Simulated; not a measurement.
# ZrNbB2 (Amm2): a series of runs

One crystal, ZrNbB2, is run at these levels: r2SCAN; tasks: single point, equation of state.

All numbers are computed with an electronic-structure code; they aren't measurements. Logs are shortened: lines on timing, memory, paths and dates and some standing lists are left out, and cuts for length are marked.

### 1 The structure

Symmetry: Amm2, No. 38, orthorhombic system. The conventional cell has a = 3.193 Å, b = 3.427 Å, c = 9.184 Å, α = 90.00°, β = 90.00°, γ = 90.00°. Nb (site symmetry mm2) has 6 B at 2.42 to 2.45 Å as nearest neighbours. Zr (site symmetry mm2) has 7 B at 2.52 to 2.70 Å as nearest neighbours. B (site symmetry mm2) is surrounded by 2 B at 1.87 Å. B (site symmetry mm2) has 2 B at 1.87 Å as nearest neighbours.

The cell comes from a database or a generator and needn't be the stable form of this composition.

### 2 Single point, r2SCAN, 11.81 Å³/atom (volume scaled by 0.94)

The input, input.yaml:

```yaml
crystal:
  lattice:
    - [3.1277929759, 0.0, 0.0]
    - [0.0, 1.6784483079, 4.4982163094]
    - [0.0, -1.6784483079, 4.4982163094]
  atoms:
    - { symbol: Nb, position: [0.5, 0.861774, 0.861774] }
    - { symbol: Zr, position: [0.0, 0.148371, 0.148371] }
    - { symbol: B, position: [0.0, 0.44188, 0.44188] }
    - { symbol: B, position: [0.5, 0.547974, 0.547974] }
hamiltonian:
  xc: r2scan
  pseudopotentials: { kind: paw }
kpoints:
  mp_grid: { grid: [8, 8, 8] }
scf:
  occupations: { method: fermi_dirac, width: 0.05 }
output:
  forces: true
  stress: true
  eigenvalues: true
  write_density: true
  write_potential: true
  elf: true
  volumetric_format: npy
```

Potentials or basis: built-in PAW.

Launch:

```
> dft run input.yaml --threads 2 --pin off --max-ram 5632MiB --backend cpu --events-out ev --progress --plain --runs-dir out
```

Standard output:

```text
Warning: RAYON_NUM_THREADS=2 ignored (pool sized by the plan → 2); use --threads N
Engine: dft, x86_64-unknown-linux-gnu
Pseudopotentials: kind: paw
Pseudopotential: Nb, paw, valence charge 13, recommended cutoff 500 eV (meta_gga), Nb.paw
Pseudopotential: Zr, paw, valence charge 12, recommended cutoff 500 eV (meta_gga), Zr.paw
Pseudopotential: B, paw, valence charge 3, recommended cutoff 500 eV (meta_gga), B.paw
Functional definition: r2SCAN
  parameter k0 = 0.174
  parameter k1 = 0.065
  parameter a1 = 4.9479
  exchange = r2scan_x(k0 = k0, k1 = k1, a1 = a1)
  correlation = r2scan_c
Crystal: 4 atoms, lattice volume = 47.230 Å³
Basis set: ecut = 500 eV, 1221 PW (Γ), exchange–correlation on 96×144×144 points (64 copies of the dense FFT grid, shifted against one another)
Bands: 20, of which v1, the nominal top of the filled ones, is band 16 counted from 1 (15 counted from 0)
Symmetry: 4 space group operations
Space group: Amm2 (ITA 38), of the structure as read, at distance tolerance 3.6e-5 Å
k-points: 105 of 512 (time reversal used)
Non-local potential: Nb, projectors of the file, l = 0: 3, l = 1: 2, l = 2: 2, l = 3: 1
Non-local potential: Zr, projectors of the file, l = 0: 3, l = 1: 2, l = 2: 2, l = 3: 2
Non-local potential: B, projectors of the file, l = 0: 2, l = 1: 2, l = 2: 1
PAW form: soft (Blöchl's): semilocal exchange-correlation on the pseudo side does not see the compensation charge
PAW frozen core: Nb, regenerated for the run's functional (the file was generated under x = pbe(κ = 0.804, μ = 0.2195149727645171), c = pbe(β = 0.06672455060314922))
PAW frozen core: Zr, regenerated for the run's functional (the file was generated under x = pbe(κ = 0.804, μ = 0.2195149727645171), c = pbe(β = 0.06672455060314922))
PAW frozen core: B, regenerated for the run's functional (the file was generated under x = pbe(κ = 0.804, μ = 0.2195149727645171), c = pbe(β = 0.06672455060314922))
PAW one-centre angular grid: Nb, 590 points (default); XC on 160 Gauss nodes
PAW one-centre angular grid: Zr, 590 points (default); XC on 160 Gauss nodes
PAW one-centre angular grid: B, 302 points (default); XC on 160 Gauss nodes
Initial density: superposition of atomic densities (neutral atoms: chi_scale 0, normalization atom), corrected by the library's trained network
Initial wavefunctions: pseudopotential atomic-orbital guess
Functional: x = r2scan, c = r2scan; τ floored in thin density (d = 2e-4 eV/Å³)
SCF iter   1: F=—  HF=-9074.726277 eV  |F-HF|=—  |Δ(HF+E_count)|=         —  Δρ=9.02e-3  dr2=3.57e-2  dr2_τ=2.60e-1  ethr=1.77e-3  ⟨swp⟩=6.1  Hψ=9976  notcnv=0
preconditioner: auto → Kerker (q_TF=auto, 2.543 Å⁻¹)  [metal: Δε(μ)=0.044 eV  Ē_g=7.064 eV  σ=0.050 eV  W_gap=0.21  n_scr=12 (ndim 8)  ℏωp=20.9 eV  f_vac=0.000  D(μ)=1.14/eV (n_scr^D=8)]
SCF iter   2: F=—  HF=-9074.807661 eV  |F-HF|=—  |Δ(HF+E_count)|=   8.14e-2  Δρ=5.48e-3  dr2=1.10e-2  dr2_τ=8.93e-4  ethr=1.15e-4  ⟨swp⟩=2.0  Hψ=4764  notcnv=0  defer=7
SCF iter   3: F=—  HF=-9074.807684 eV  |F-HF|=—  |Δ(HF+E_count)|=   2.27e-5  Δρ=1.99e-3  dr2=1.48e-3  dr2_τ=2.82e-4  ethr=3.55e-5  ⟨swp⟩=2.8  Hψ=3954  notcnv=0  defer=7
SCF iter   4: F=—  HF=-9074.807917 eV  |F-HF|=—  |Δ(HF+E_count)|=   2.34e-4  Δρ=3.54e-4  dr2=6.97e-5  dr2_τ=3.70e-6  ethr=4.77e-6  ⟨swp⟩=2.0  Hψ=3295  notcnv=0  defer=7
SCF iter   5: F=—  HF=-9074.807923 eV  |F-HF|=—  |Δ(HF+E_count)|=   5.72e-6  Δρ=6.74e-5  dr2=2.72e-6  dr2_τ=2.19e-7  ethr=2.25e-7  ⟨swp⟩=2.4  Hψ=3060  notcnv=0  defer=7
SCF iter   6: F=—  HF=-9074.807923 eV  |F-HF|=—  |Δ(HF+E_count)|=   4.81e-7  Δρ=1.99e-5  dr2=3.00e-7  dr2_τ=1.87e-8  ethr=8.79e-9  ⟨swp⟩=2.0  Hψ=3403  notcnv=0  defer=7
SCF iter   7: F=-9074.807923 eV  HF=-9074.807923 eV  |F-HF|=3.28e-9  |Δ(HF+E_count)|=   1.91e-8  Δρ=4.78e-6  dr2=1.43e-8  dr2_τ=4.64e-10  ethr=3.23e-10  ⟨swp⟩=9.2  Hψ=13541  notcnv=0
SCF 1 converged in 7 iterations: F = -9074.807923 eV  dr2 = 1.43e-8
SCF converged after 7 iterations
Free energy (F): -9074.807923 eV
Harris-Foulkes:  -9074.807923 eV  (|F-HF|=3.28e-9)
Internal energy: -9074.797959 eV  (E = F + TS)
E sigma→0 (E₀):  -9074.802941 eV
Entropy (-TS):   -0.009964 eV (-2.491 meV/atom)
Fermi energy:    16.655833 eV
--- Per-component energies (eV) ---
  E_band       = -102.573843
  E_kinetic    = 831.967584
  E_local      = -1242.073299  (includes V_loc(G=0)·N_el)
  E_nonlocal   = 218.497091
  E_hartree    = 394.112970
  E_xc         = -392.557892
  E_vxc        = -536.240533  (∫ρ·V_xc dr)
  E_paw        = -6220.906721  (= ΣΔE_a)
  E_vpaw       = -194.078926  (= ΣTr[D̂ρ^β])
  E_aug_tail   = 0.000011  (compensation charges beyond the density's cutoff)
  E_vtau       = 31.128135  (kinetic-family band-sum trace: ∫τ·v_τ [+ j·A + Jᵃ·Aᵃ] dr)
  E_ewald      = -2663.443646
  E_core_change = -0.394056  (= ΣΔE_core)
  E_smearing   = -0.009964  (= −TS)
  E_closure    = -0.000000  (closes the sum)
  Σ components = -9074.807923   (vs F -9074.807923, Δ=0.00e0)
--- Forces (eV/Å), atoms counted from 1 ---
  atom   1  Nb     0.00000000     0.00000000    -0.28808670
  atom   2  Zr     0.00000000     0.00000000     0.20888370
  atom   3  B      0.00000000    -0.00000000    -0.07696705
  atom   4  B      0.00000000     0.00000000     0.15621895
  max |Σ_I F_I| component: 4.89e-5 eV/Å
--- Stress (GPa, compression-positive) ---
       14.161159      -0.000000      -0.000000
       -0.000000      12.824227       0.000000
       -0.000000       0.000000      12.873414
  P = ⅓ Tr σ = 13.2863 GPa (132.863 kbar)
--- Band table (eV; the first three rows and the last of 105) ---
  k-point 0: bands = ["-39.4522", "-32.6864", "-14.9781", "-14.8087", "-14.5809", "-10.1600", "-9.9990", "-9.7551", "5.0287", "10.3246", "13.7295", "13.8102", "14.3292", "14.4345", "16.7019", "17.9733", "18.6029", "19.1094", "19.9940", "21.2345"]
  k-point 1: bands = ["-39.4491", "-32.6819", "-14.9701", "-14.8537", "-14.5756", "-10.1654", "-10.0596", "-9.7506", "5.2599", "10.5368", "12.5936", "14.0037", "14.2771", "15.4534", "16.8999", "17.7759", "17.7791", "19.0168", "19.7349", "21.7641"]
  k-point 2: bands = ["-39.4416", "-32.6709", "-14.9645", "-14.9482", "-14.5629", "-10.2438", "-10.1342", "-9.7394", "5.8007", "10.9219", "11.8721", "13.9786", "14.2397", "15.8013", "17.0328", "17.2798", "18.1743", "18.4371", "19.1620", "21.0886"]
  k-point 104: bands = ["-39.4071", "-32.6160", "-15.0996", "-14.9241", "-14.7480", "-10.4529", "-10.0924", "-9.9120", "8.0986", "8.4156", "13.4610", "13.7338", "14.5046", "15.2765", "15.8312", "16.4311", "17.3969", "18.4693", "18.7190", "18.8430"]
```

rho_z.tsv:

```text
# z_ang	rho[e/angstrom^3]
# format = dft-planar-average/11
# lattice	3.127792976	0.000000000	0.000000000
# lattice	0.000000000	1.678448308	4.498216309
# lattice	0.000000000	-1.678448308	4.498216309
# sites	4
# site	41	1.563896488	0.000000000	7.752891724
# site	40	0.000000000	0.000000000	1.334809704
# site	5	0.000000000	0.000000000	3.975343646
# site	5	1.563896488	0.000000000	4.929811168
0.000000	8.745688e-1
0.133366	8.598452e-1
0.266731	8.363521e-1
0.400097	8.091590e-1
0.533462	7.839542e-1
0.666828	7.646249e-1
[... 28 lines left out ...]
4.534429	8.709088e-1
4.667795	8.779754e-1
```

v_z.tsv:

```text
# z_ang	v_es[eV]	v_tot[eV]
# format = dft-planar-average/11
# xc	r2scan
# density_cutoff_ev	2000
# datasets	Nb=:simpson_from_first_knot:soft:shift=0	Zr=:simpson_from_first_knot:soft:shift=0	B=:simpson_from_first_knot:soft:shift=0
# lattice	3.127792976	0.000000000	0.000000000
# lattice	0.000000000	1.678448308	4.498216309
# lattice	0.000000000	-1.678448308	4.498216309
# sites	4
# site	41	1.563896488	0.000000000	7.752891724
# site	40	0.000000000	0.000000000	1.334809704
# site	5	0.000000000	0.000000000	3.975343646
# site	5	1.563896488	0.000000000	4.929811168
0.000000	1.958325e0	-1.248847e1
0.133366	2.097387e0	-1.230430e1
0.266731	2.419123e0	-1.185699e1
0.400097	2.889033e0	-1.124443e1
0.533462	3.461135e0	-1.053080e1
0.666828	4.093028e0	-9.790363e0
[... 28 lines left out ...]
4.534429	2.254685e0	-1.196985e1
4.667795	2.014768e0	-1.235383e1
```

Run time: 28 s. Hardware: 2 threads of AMD EPYC, shared host; peak memory 0.64 GiB.

Results:

| Item | Value |
| --- | --- |
| Free energy | -9074.8079 eV |
| Pressure | 13.3 GPa |
| Largest force | 0.288 eV/Å |
| Band gap on the k mesh | none (metal or under the smearing width) |

Caveat: the PAW data sets come from PBE, with cores solved anew for the run's functional, which leaves a small shift of forces and pressure.

### 3 Single point, r2SCAN, 12.06 Å³/atom (volume scaled by 0.96)

Edit input.yaml of step 2 so:

```diff
@@ -2,5 +2,5 @@
   lattice:
-    - [3.1277929759, 0.0, 0.0]
-    - [0.0, 1.6784483079, 4.4982163094]
-    - [0.0, -1.6784483079, 4.4982163094]
+    - [3.1498204127, 0.0, 0.0]
+    - [0.0, 1.6902687559, 4.5298949328]
+    - [0.0, -1.6902687559, 4.5298949328]
   atoms:
```

Potentials or basis: built-in PAW.

Launch:

```
> dft run input.yaml --threads 2 --pin off --max-ram 5632MiB --backend cpu --events-out ev --progress --plain --runs-dir out
```

It took 29 s on 2 threads of AMD EPYC, shared host; peak memory 0.65 GiB.

It converged, with:

```yaml
Free_energy: -9074.8735 eV
Pressure: 7.7 GPa
Largest_force: 0.178 eV/Å
Band_gap_on_the_k_mesh: none (metal or under the smearing width)
```

Caveat: the PAW data sets come from PBE, with cores solved anew for the run's functional, which leaves a small shift of forces and pressure.

### 4 Single point, r2SCAN, 12.31 Å³/atom (volume scaled by 0.98)

Edit input.yaml of step 3 so:

```diff
@@ -2,5 +2,5 @@
   lattice:
-    - [3.1498204127, 0.0, 0.0]
-    - [0.0, 1.6902687559, 4.5298949328]
-    - [0.0, -1.6902687559, 4.5298949328]
+    - [3.1715439986, 0.0, 0.0]
+    - [0.0, 1.7019261501, 4.5611365747]
+    - [0.0, -1.7019261501, 4.5611365747]
   atoms:
@@ -21,5 +21 @@
   eigenvalues: true
-  write_density: true
-  write_potential: true
-  elf: true
-  volumetric_format: npy
```

Launch:

```
> dft run input.yaml --threads 2 --pin off --max-ram 5632MiB --backend cpu --events-out ev --progress --plain --runs-dir out
```

It took 22 s on 2 threads of AMD EPYC, shared host; peak memory 0.65 GiB.

Results (log left out):

- Free energy: -9074.9056 eV
- Pressure: 2.6 GPa
- Largest force: 0.076 eV/Å
- Band gap on the k mesh: none (metal or under the smearing width)

Caveat: the PAW data sets come from PBE, with cores solved anew for the run's functional, which leaves a small shift of forces and pressure.

### 5 Single point, r2SCAN, 12.56 Å³/atom

Edit input.yaml of step 4 so:

```diff
@@ -2,5 +2,5 @@
   lattice:
-    - [3.1715439986, 0.0, 0.0]
-    - [0.0, 1.7019261501, 4.5611365747]
-    - [0.0, -1.7019261501, 4.5611365747]
+    - [3.192974, 0.0, 0.0]
+    - [0.0, 1.713426, 4.591956]
+    - [0.0, -1.713426, 4.591956]
   atoms:
@@ -21 +21,5 @@
   eigenvalues: true
+  write_density: true
+  write_potential: true
+  elf: true
+  volumetric_format: npy
```

Launch:

```
> dft run input.yaml --threads 2 --pin off --max-ram 5632MiB --backend cpu --events-out ev --progress --plain --runs-dir out
```

It took 30 s on 2 threads of AMD EPYC, shared host; peak memory 0.66 GiB.

The run converged. Its results:

```
Free energy            : -9074.9075 eV
Pressure               : -2.0 GPa
Largest force          : 0.036 eV/Å
Band gap on the k mesh : none (metal or under the smearing width)
```

Caveat: the PAW data sets come from PBE, with cores solved anew for the run's functional, which leaves a small shift of forces and pressure.

### 6 Single point, r2SCAN, 12.81 Å³/atom (volume scaled by 1.02)

Edit input.yaml of step 5 so:

```diff
@@ -2,5 +2,5 @@
   lattice:
-    - [3.192974, 0.0, 0.0]
-    - [0.0, 1.713426, 4.591956]
-    - [0.0, -1.713426, 4.591956]
+    - [3.2141201394, 0.0, 0.0]
+    - [0.0, 1.7247735228, 4.6223671909]
+    - [0.0, -1.7247735228, 4.6223671909]
   atoms:
```

Potentials or basis: built-in PAW.

Launch:

```
> dft run input.yaml --threads 2 --pin off --max-ram 5632MiB --backend cpu --events-out ev --progress --plain --runs-dir out
```

It took 30 s on 2 threads of AMD EPYC, shared host; peak memory 0.66 GiB.

Results (log left out):

| Property | Result |
| --- | --- |
| Free energy | -9074.8820 eV |
| Pressure | -6.1 GPa |
| Largest force | 0.104 eV/Å |
| Band gap on the k mesh | none (metal or under the smearing width) |

Caveat: the PAW data sets come from PBE, with cores solved anew for the run's functional, which leaves a small shift of forces and pressure.

### 7 Single point, r2SCAN, 13.06 Å³/atom (volume scaled by 1.04)

Edit input.yaml of step 6 so:

```diff
@@ -2,5 +2,5 @@
   lattice:
-    - [3.2141201394, 0.0, 0.0]
-    - [0.0, 1.7247735228, 4.6223671909]
-    - [0.0, -1.7247735228, 4.6223671909]
+    - [3.2349916343, 0.0, 0.0]
+    - [0.0, 1.7359736646, 4.6523834033]
+    - [0.0, -1.7359736646, 4.6523834033]
   atoms:
@@ -21,5 +21 @@
   eigenvalues: true
-  write_density: true
-  write_potential: true
-  elf: true
-  volumetric_format: npy
```

Launch:

```
> dft run input.yaml --threads 2 --pin off --max-ram 5632MiB --backend cpu --events-out ev --progress --plain --runs-dir out
```

Run time: 23 s. Hardware: 2 threads of AMD EPYC, shared host; peak memory 0.68 GiB.

The run converged. Its results:

```yaml
Free_energy: -9074.8316 eV
Pressure: -9.9 GPa
Largest_force: 0.184 eV/Å
Band_gap_on_the_k_mesh: none (metal or under the smearing width)
```

Caveat: the PAW data sets come from PBE, with cores solved anew for the run's functional, which leaves a small shift of forces and pressure.

### 8 Single point, r2SCAN, 13.31 Å³/atom (volume scaled by 1.06)

Edit input.yaml of step 7 so:

```diff
@@ -2,5 +2,5 @@
   lattice:
-    - [3.2349916343, 0.0, 0.0]
-    - [0.0, 1.7359736646, 4.6523834033]
-    - [0.0, -1.7359736646, 4.6523834033]
+    - [3.2555972321, 0.0, 0.0]
+    - [0.0, 1.7470311199, 4.6820172176]
+    - [0.0, -1.7470311199, 4.6820172176]
   atoms:
@@ -21 +21,5 @@
   eigenvalues: true
+  write_density: true
+  write_potential: true
+  elf: true
+  volumetric_format: npy
```

Launch:

```
> dft run input.yaml --threads 2 --pin off --max-ram 5632MiB --backend cpu --events-out ev --progress --plain --runs-dir out
```

It took 31 s on 2 threads of AMD EPYC, shared host; peak memory 0.68 GiB.

It converged, with:

```
Free energy            : -9074.7588 eV
Pressure               : -13.3 GPa
Largest force          : 0.258 eV/Å
Band gap on the k mesh : none (metal or under the smearing width)
```

Caveat: the PAW data sets come from PBE, with cores solved anew for the run's functional, which leaves a small shift of forces and pressure.

### 9 Equation of state, r2SCAN

Potentials or basis: built-in PAW.

This step only gathers the single runs of the series.

Results:

- Equilibrium volume: 12.45 Å³/atom
- Bulk modulus at fixed shape and positions: 226 GPa
- Pressure derivative of the bulk modulus: 3.9

Energy against volume, from the lowest point:
```csv
volume (Å³/atom),energy (meV/atom)
11.807,24.89
12.059,8.51
12.310,0.47
12.561,0.00
12.812,6.38
13.064,18.97
13.315,37.18
```

Caveat: the cell was scaled at fixed shape and fractional positions, which overstates the stiffness of a crystal with free parameters, most of all of layers and chains; the PAW data sets were made with another functional, which shifts forces and pressure a little.
